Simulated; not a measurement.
# CH₄Ge+ (doublet): one geometry, many settings, part 2 of 2

Gaussian basis; the settings change from run to run. Earlier steps stand in the parts before.

## Step 7: CCSD(T) on ROHF/cc-pVDZ

in.yaml reads:

```yaml
crystal:
  periodic: [false, false, false]
  atoms:
    - {symbol: Ge, position_ang: [0.000000, 0.014339, 0.274342]}
    - {symbol: C, position_ang: [0.000000, -0.148650, -1.681807]}
    - {symbol: H, position_ang: [0.000002, 1.406130, 0.943111]}
    - {symbol: H, position_ang: [1.247538, -0.768698, 0.724686]}
    - {symbol: H, position_ang: [-1.247540, -0.768695, 0.724686]}
    - {symbol: H, position_ang: [0.000001, 0.869212, -2.123146]}
basis:
  gaussian: {orbitals: cc-pVDZ}
total_charge: 1
magnetization: {spin_polarized: false, initial_magnetization: 1}
correlation: {method: ccsd_t, electrons: outside_noble_gas}
scf: {lower_state_search: off}
```

Started as:

```
> dft run in.yaml --threads 1 --pin off --events-out ev --progress --plain --max-ram 2393MiB
```

Output:

```text
Functional definition: HF
  name "HF"
  cite "Fock, Z. Phys. 61, 126 (1930) doi:10.1007/BF01340294"
  parent pbe
  exchange = exact_x
  correlation = 0
these checks for a lower state are left out or cut short: stability, starts, cluster_reference, orbital_swaps, neighbouring_geometries, increment
632 factors; integrals over basis functions are off by at most 8.7e-4 eV
mean field evaluation 1: about -57552.6464 eV, gradient 1.2e1 eV
mean field evaluation 2: about -57552.6493 eV, gradient 1.2e1 eV
mean field evaluation 4: about -57553.9931 eV, gradient 1.2e0 eV
mean field evaluation 8: about -57554.0114 eV, gradient 8.9e-4 eV
mean field -57554.01136570 eV, -2115.0709061794 hartree, gradient 9.6e-7 eV, S^2 0.750000; 0 other end points of the search recorded, 0 dependent functions left out
15 core orbitals not correlated: weight in the atoms' cores, before any rotation towards them, 0.998 or more for the frozen orbitals, at most 0.001 for the correlated occupied ones
reference -57554.01136570 eV, -2115.0709061794 hartree; 6, 5 occupied and 40, 41 virtual orbitals, 632 factors
second order -4.70550724 eV of doubles, -0.04877680 eV of singles
cycle   1  -5.60630346 eV  change   -8.5e-1 eV  update   8.3e-2
cycle   2  -5.94141770 eV  change   -3.4e-1 eV  update   3.6e-2
cycle   3  -6.01510163 eV  change   -7.4e-2 eV  update   2.5e-2
cycle   4  -6.02736281 eV  change   -1.2e-2 eV  update   1.4e-2
cycle   5  -6.02644254 eV  change    9.2e-4 eV  update   5.9e-3
cycle   6  -6.02852596 eV  change   -2.1e-3 eV  update   2.4e-3
cycle   7  -6.02843246 eV  change    9.4e-5 eV  update   8.7e-4
cycle   8  -6.02860733 eV  change   -1.7e-4 eV  update   4.1e-4
cycle   9  -6.02866409 eV  change   -5.7e-5 eV  update   2.0e-4
cycle  10  -6.02859298 eV  change    7.1e-5 eV  update   1.1e-4
cycle  11  -6.02859352 eV  change   -5.4e-7 eV  update   5.7e-5
cycle  12  -6.02861133 eV  change   -1.8e-5 eV  update   2.9e-5
cycle  13  -6.02862648 eV  change   -1.5e-5 eV  update   1.4e-5
cycle  14  -6.02862663 eV  change   -1.5e-7 eV  update   7.6e-6
perturbative correction -0.16601890 eV, -0.0061010821 hartree
Total energy: -57560.20601123 eV, -2115.2985552039 hartree
Checks for a lower state left out: stability, starts, cluster_reference, orbital_swaps, neighbouring_geometries, increment
```

It took 1.4 s on 1 thread of Arm Neoverse V2, shared host.

From the report: correlation -6.1946 eV; T1 0.035; largest double amplitude 0.06.

## Step 8: CCSD on ROHF/6-31G*

Edit in.yaml of step 7 so:

```diff
@@ -10,6 +10,5 @@
 basis:
-  gaussian: {orbitals: cc-pVDZ}
+  gaussian: {orbitals: "6-31G*"}
 total_charge: 1
 magnetization: {spin_polarized: false, initial_magnetization: 1}
-correlation: {method: ccsd_t, electrons: outside_noble_gas}
-scf: {lower_state_search: off}
+correlation: {method: ccsd, electrons: outside_noble_gas}
```

The command is unchanged.

Output:

```text
Functional definition: HF
  name "HF"
  cite "Fock, Z. Phys. 61, 126 (1930) doi:10.1007/BF01340294"
  parent pbe
  exchange = exact_x
  correlation = 0
580 factors; integrals over basis functions are off by at most 7.8e-4 eV
mean field evaluation 1: about -57545.5521 eV, gradient 1.2e1 eV
mean field evaluation 2: about -57545.5728 eV, gradient 1.2e1 eV
mean field evaluation 4: about -57546.8241 eV, gradient 2.4e0 eV
mean field evaluation 8: about -57546.8479 eV, gradient 1.6e-1 eV
mean field evaluation 16: about -57546.6501 eV, gradient 4.6e0 eV
mean field evaluation 32: about -57546.8257 eV, gradient 1.5e0 eV
mean field evaluation 64: about -57541.6637 eV, gradient 4.0e0 eV
mean field evaluation 96: about -57538.3562 eV, gradient 3.8e-3 eV
mean field evaluation 128: about -57542.7207 eV, gradient 7.0e-1 eV
mean field -57546.84836080 eV, -2114.8076706045 hartree, gradient 1.4e-6 eV, S^2 0.750000; 3 other end points of the search recorded, 0 dependent functions left out
mean field evaluation 160: about -57546.7616 eV, gradient 2.6e0 eV
determinant -57546.84836080 eV, -2114.8076706045 hartree, with singles and doubles -57552.13125040 eV, -2115.0018132166 hartree
determinant -57545.13212089 eV, -2114.7445999512 hartree, with singles and doubles -57550.60662460 eV, -2114.9457842517 hartree
15 core orbitals not correlated: weight in the atoms' cores, before any rotation towards them, 0.999 or more for the frozen orbitals, at most 0.001 for the correlated occupied ones
reference -57546.84836080 eV, -2114.8076706045 hartree; 6, 5 occupied and 37, 38 virtual orbitals, 580 factors
second order -4.09134999 eV of doubles, -0.04545423 eV of singles
cycle   1  -5.28019842 eV  change   -1.3e-1 eV  update   2.1e-2
cycle   2  -5.29480953 eV  change   -1.5e-2 eV  update   7.7e-3
cycle   3  -5.30124927 eV  change   -6.4e-3 eV  update   3.5e-3
cycle   4  -5.30477052 eV  change   -3.5e-3 eV  update   2.0e-3
cycle   5  -5.30662422 eV  change   -1.9e-3 eV  update   9.7e-4
cycle   6  -5.30708834 eV  change   -4.6e-4 eV  update   4.1e-4
cycle   7  -5.30713531 eV  change   -4.7e-5 eV  update   1.6e-4
cycle   8  -5.30715061 eV  change   -1.5e-5 eV  update   9.6e-5
cycle   9  -5.30711916 eV  change    3.1e-5 eV  update   5.4e-5
cycle  10  -5.30712172 eV  change   -2.6e-6 eV  update   2.7e-5
cycle  11  -5.30711812 eV  change    3.6e-6 eV  update   1.3e-5
Total energy: -57552.15547892 eV, -2115.0027035982 hartree
```

Run time: 3.1 s. Hardware: 1 thread of Arm Neoverse V2, shared host.

From the report: correlation -5.3071 eV; T1 0.038; largest double amplitude 0.06.

## Step 9: MRCISD+Q(1,4)/STO-3G

Edit in.yaml of step 8 so:

```diff
@@ -10,5 +10,5 @@
 basis:
-  gaussian: {orbitals: "6-31G*"}
+  gaussian: {orbitals: STO-3G, point_charges: [{charge: 1.00, position_ang: [4.211, -0.816, -0.415]}]}
 total_charge: 1
 magnetization: {spin_polarized: false, initial_magnetization: 1}
-correlation: {method: ccsd, electrons: outside_noble_gas}
+correlation: {method: fic_mrcisd_q, electrons: outside_noble_gas, active_space: {window: {electrons: 1, orbitals: 4}}}
```

The command is unchanged.

Output:

```text
Functional definition: HF
  name "HF"
  cite "Fock, Z. Phys. 61, 126 (1930) doi:10.1007/BF01340294"
  parent pbe
  exchange = exact_x
  correlation = 0
296 factors; integrals over basis functions are off by at most 3.5e-5 eV
mean field evaluation 1: about -56897.3458 eV, gradient 1.2e1 eV
mean field evaluation 2: about -56897.3535 eV, gradient 1.2e1 eV
mean field evaluation 4: about -56898.5552 eV, gradient 1.3e0 eV
mean field evaluation 8: about -56898.5713 eV, gradient 3.7e-2 eV
mean field evaluation 16: about -56897.7292 eV, gradient 2.4e0 eV
mean field -56898.57131916 eV, -2090.9839287423 hartree, gradient 2.6e-6 eV, S^2 0.750000; 2 other end points of the search recorded, 0 dependent functions left out
reference -56898.57131916 eV, -2090.9839287423 hartree; 21, 20 occupied and 6, 7 virtual orbitals, 296 factors
state -56898.57131916 eV, -2090.9839287423 hartree
contracted CI cycle   1: correlation 0.00000000 eV, 0.0000000000 hartree, residual 9.87e0 eV
contracted CI cycle   2: correlation -2.46490114 eV, -0.0905834461 hartree, residual 1.95e0 eV
contracted CI cycle   3: correlation -2.57364362 eV, -0.0945796584 hartree, residual 6.73e-1 eV
contracted CI cycle   4: correlation -2.58861724 eV, -0.0951299291 hartree, residual 2.72e-1 eV
contracted CI cycle   5: correlation -2.59137167 eV, -0.0952311525 hartree, residual 1.16e-1 eV
contracted CI cycle   6: correlation -2.59178209 eV, -0.0952462351 hartree, residual 4.57e-2 eV
contracted CI cycle   7: correlation -2.59184212 eV, -0.0952484410 hartree, residual 1.56e-2 eV
contracted CI cycle   8: correlation -2.59184986 eV, -0.0952487257 hartree, residual 5.46e-3 eV
contracted CI cycle   9: correlation -2.59185076 eV, -0.0952487587 hartree, residual 1.99e-3 eV
contracted CI cycle  10: correlation -2.59185089 eV, -0.0952487635 hartree, residual 8.17e-4 eV
state -56898.57131916 eV, -2090.9839287423 hartree; corrected -56901.37833604 eV, -2091.0870847100 hartree
WARN: 3 active orbitals are nearly empty or full. The corrections depend on them more than the energy does, and are more stable in an active space without them
Total energy: -56901.37833604 eV, -2091.0870847100 hartree
```

Wall time 0.51 s (1 thread of Arm Neoverse V2, shared host).

From the report: 4 determinants; active occupations 1.00, 0.00, 0.00, 0.00. The report marks this result as in doubt.

## Step 10: BCCD on UHF/STO-3G

Edit in.yaml of step 9 so:

```diff
@@ -10,5 +10,5 @@
 basis:
-  gaussian: {orbitals: STO-3G, point_charges: [{charge: 1.00, position_ang: [4.211, -0.816, -0.415]}]}
+  gaussian: {orbitals: STO-3G}
 total_charge: 1
-magnetization: {spin_polarized: false, initial_magnetization: 1}
-correlation: {method: fic_mrcisd_q, electrons: outside_noble_gas, active_space: {window: {electrons: 1, orbitals: 4}}}
+magnetization: {spin_polarized: true, initial_magnetization: 1}
+correlation: {method: bccd, electrons: outside_noble_gas}
```

Same command.

Output:

```text
Functional definition: HF
  name "HF"
  cite "Fock, Z. Phys. 61, 126 (1930) doi:10.1007/BF01340294"
  parent pbe
  exchange = exact_x
  correlation = 0
296 factors; integrals over basis functions are off by at most 3.5e-5 eV
mean field evaluation 1: about -56900.5432 eV, gradient 9.7e0 eV
mean field evaluation 2: about -56900.5512 eV, gradient 9.7e0 eV
mean field evaluation 4: about -56901.7312 eV, gradient 1.4e0 eV
mean field evaluation 8: about -56901.7742 eV, gradient 6.4e-3 eV
mean field evaluation 16: about -56901.7642 eV, gradient 4.3e-1 eV
mean field evaluation 32: about -56901.6013 eV, gradient 2.6e0 eV
mean field evaluation 64: about -56900.2237 eV, gradient 5.5e-2 eV
mean field evaluation 96: about -56898.7260 eV, gradient 3.9e-4 eV
mean field evaluation 128: about -56899.9594 eV, gradient 4.6e-1 eV
mean field evaluation 160: about -56899.8885 eV, gradient 2.5e0 eV
mean field evaluation 192: about -56900.2236 eV, gradient 7.7e-3 eV
mean field evaluation 224: about -56901.7152 eV, gradient 7.0e-1 eV
mean field evaluation 256: about -56901.7422 eV, gradient 8.5e-1 eV
mean field -56901.77424091 eV, -2091.1016339455 hartree, gradient 1.4e-6 eV, S^2 0.755147; 6 other end points of the search recorded, 0 dependent functions left out
determinant -56901.77424091 eV, -2091.1016339455 hartree, with singles and doubles -56904.51508181 eV, -2091.2023579909 hartree
determinant -56900.22362409 eV, -2091.0446498284 hartree, with singles and doubles -56902.81501853 eV, -2091.1398818177 hartree
determinant -56898.72602459 eV, -2090.9896140620 hartree, with singles and doubles -56901.50293308 eV, -2091.0916635667 hartree
15 core orbitals not correlated, not the lowest: weight in the atoms' cores, before any rotation towards them, 0.908 or more for the frozen orbitals, at most 0.052 for the correlated occupied ones
reference -56901.77424091 eV, -2091.1016339455 hartree; 6, 5 occupied and 6, 7 virtual orbitals, 296 factors
second order -1.78413925 eV of doubles, -0.00000000 eV of singles
cycle   1  -2.73748136 eV  change    3.4e-3 eV  update   8.0e-3
cycle   2  -2.73393339 eV  change    3.5e-3 eV  update   2.0e-3
cycle   3  -2.73247488 eV  change    1.5e-3 eV  update   9.5e-4
cycle   4  -2.73214209 eV  change    3.3e-4 eV  update   4.7e-4
cycle   5  -2.73231073 eV  change   -1.7e-4 eV  update   2.6e-4
cycle   6  -2.73240323 eV  change   -9.2e-5 eV  update   1.4e-4
cycle   7  -2.73247727 eV  change   -7.4e-5 eV  update   4.9e-5
cycle   8  -2.73249653 eV  change   -1.9e-5 eV  update   2.4e-5
cycle   9  -2.73249632 eV  change    2.1e-7 eV  update   1.0e-5
Total energy: -56904.50673723 eV, -2091.2020513331 hartree
```

Wall time 1.1 s (1 thread of Arm Neoverse V2, shared host).

From the report: ⟨S²⟩ of the determinant 0.755 (pure doublet: 0.75); correlation -2.7325 eV; largest double amplitude 0.07.

## Step 11: The runs in one table

Where basis and cores are those of an earlier UCCSDT(Q)/cc-pVDZ run (-57560.2640 eV), and the state is the same kind, the miss against it is given. † marks a result that the program doubts.

```csv
level,correlated,functions,energy (eV),from UCCSDT(Q) (meV),time
HF/cc-pVDZ (beside a point charge),,61,-57552.3543,,1.2 s
"MRCISD+Q(1,2)/STO-3G †",outside noble gas,27,-56904.5717,,0.45 s
"MRCISD+Q(3,2)/STO-3G †",valence,27,-56904.6898,,0.54 s
"CASCI(5,4)/STO-3G (excited root 1 of an average)",,27,-56899.3760,,0.39 s
MP2 on ROHF/cc-pVDZ,outside noble gas,61,-57558.7656,1498.4,2.6 s
CCSD(T) on ROHF/cc-pVDZ,outside noble gas,61,-57560.2060,58.0,1.4 s
CCSD on ROHF/6-31G*,outside noble gas,58,-57552.1555,,3.1 s
"MRCISD+Q(1,4)/STO-3G (beside a point charge) †",outside noble gas,27,-56901.3783,,0.51 s
BCCD on UHF/STO-3G,outside noble gas,27,-56904.5067,,1.1 s
```

## Step 12: Results

What follows sums up all 2 parts.

| quantity | value |
| --- | --- |
| runs | 9 |
| quickest | CASCI(5,4)/STO-3G (excited root 1 of an average), 0.39 s |
| slowest | CCSD on ROHF/6-31G*, 3.1 s |

**Reading.** Total energies in different bases, with other cores or another treatment of relativity can't be set against each other. CCSD on ROHF/6-31G* took 8 times as long as CASCI(5,4)/STO-3G (excited root 1 of an average); the jobs differ in more than the method. Among the correlated runs with a miss given, it spans +58 to +1498 meV.
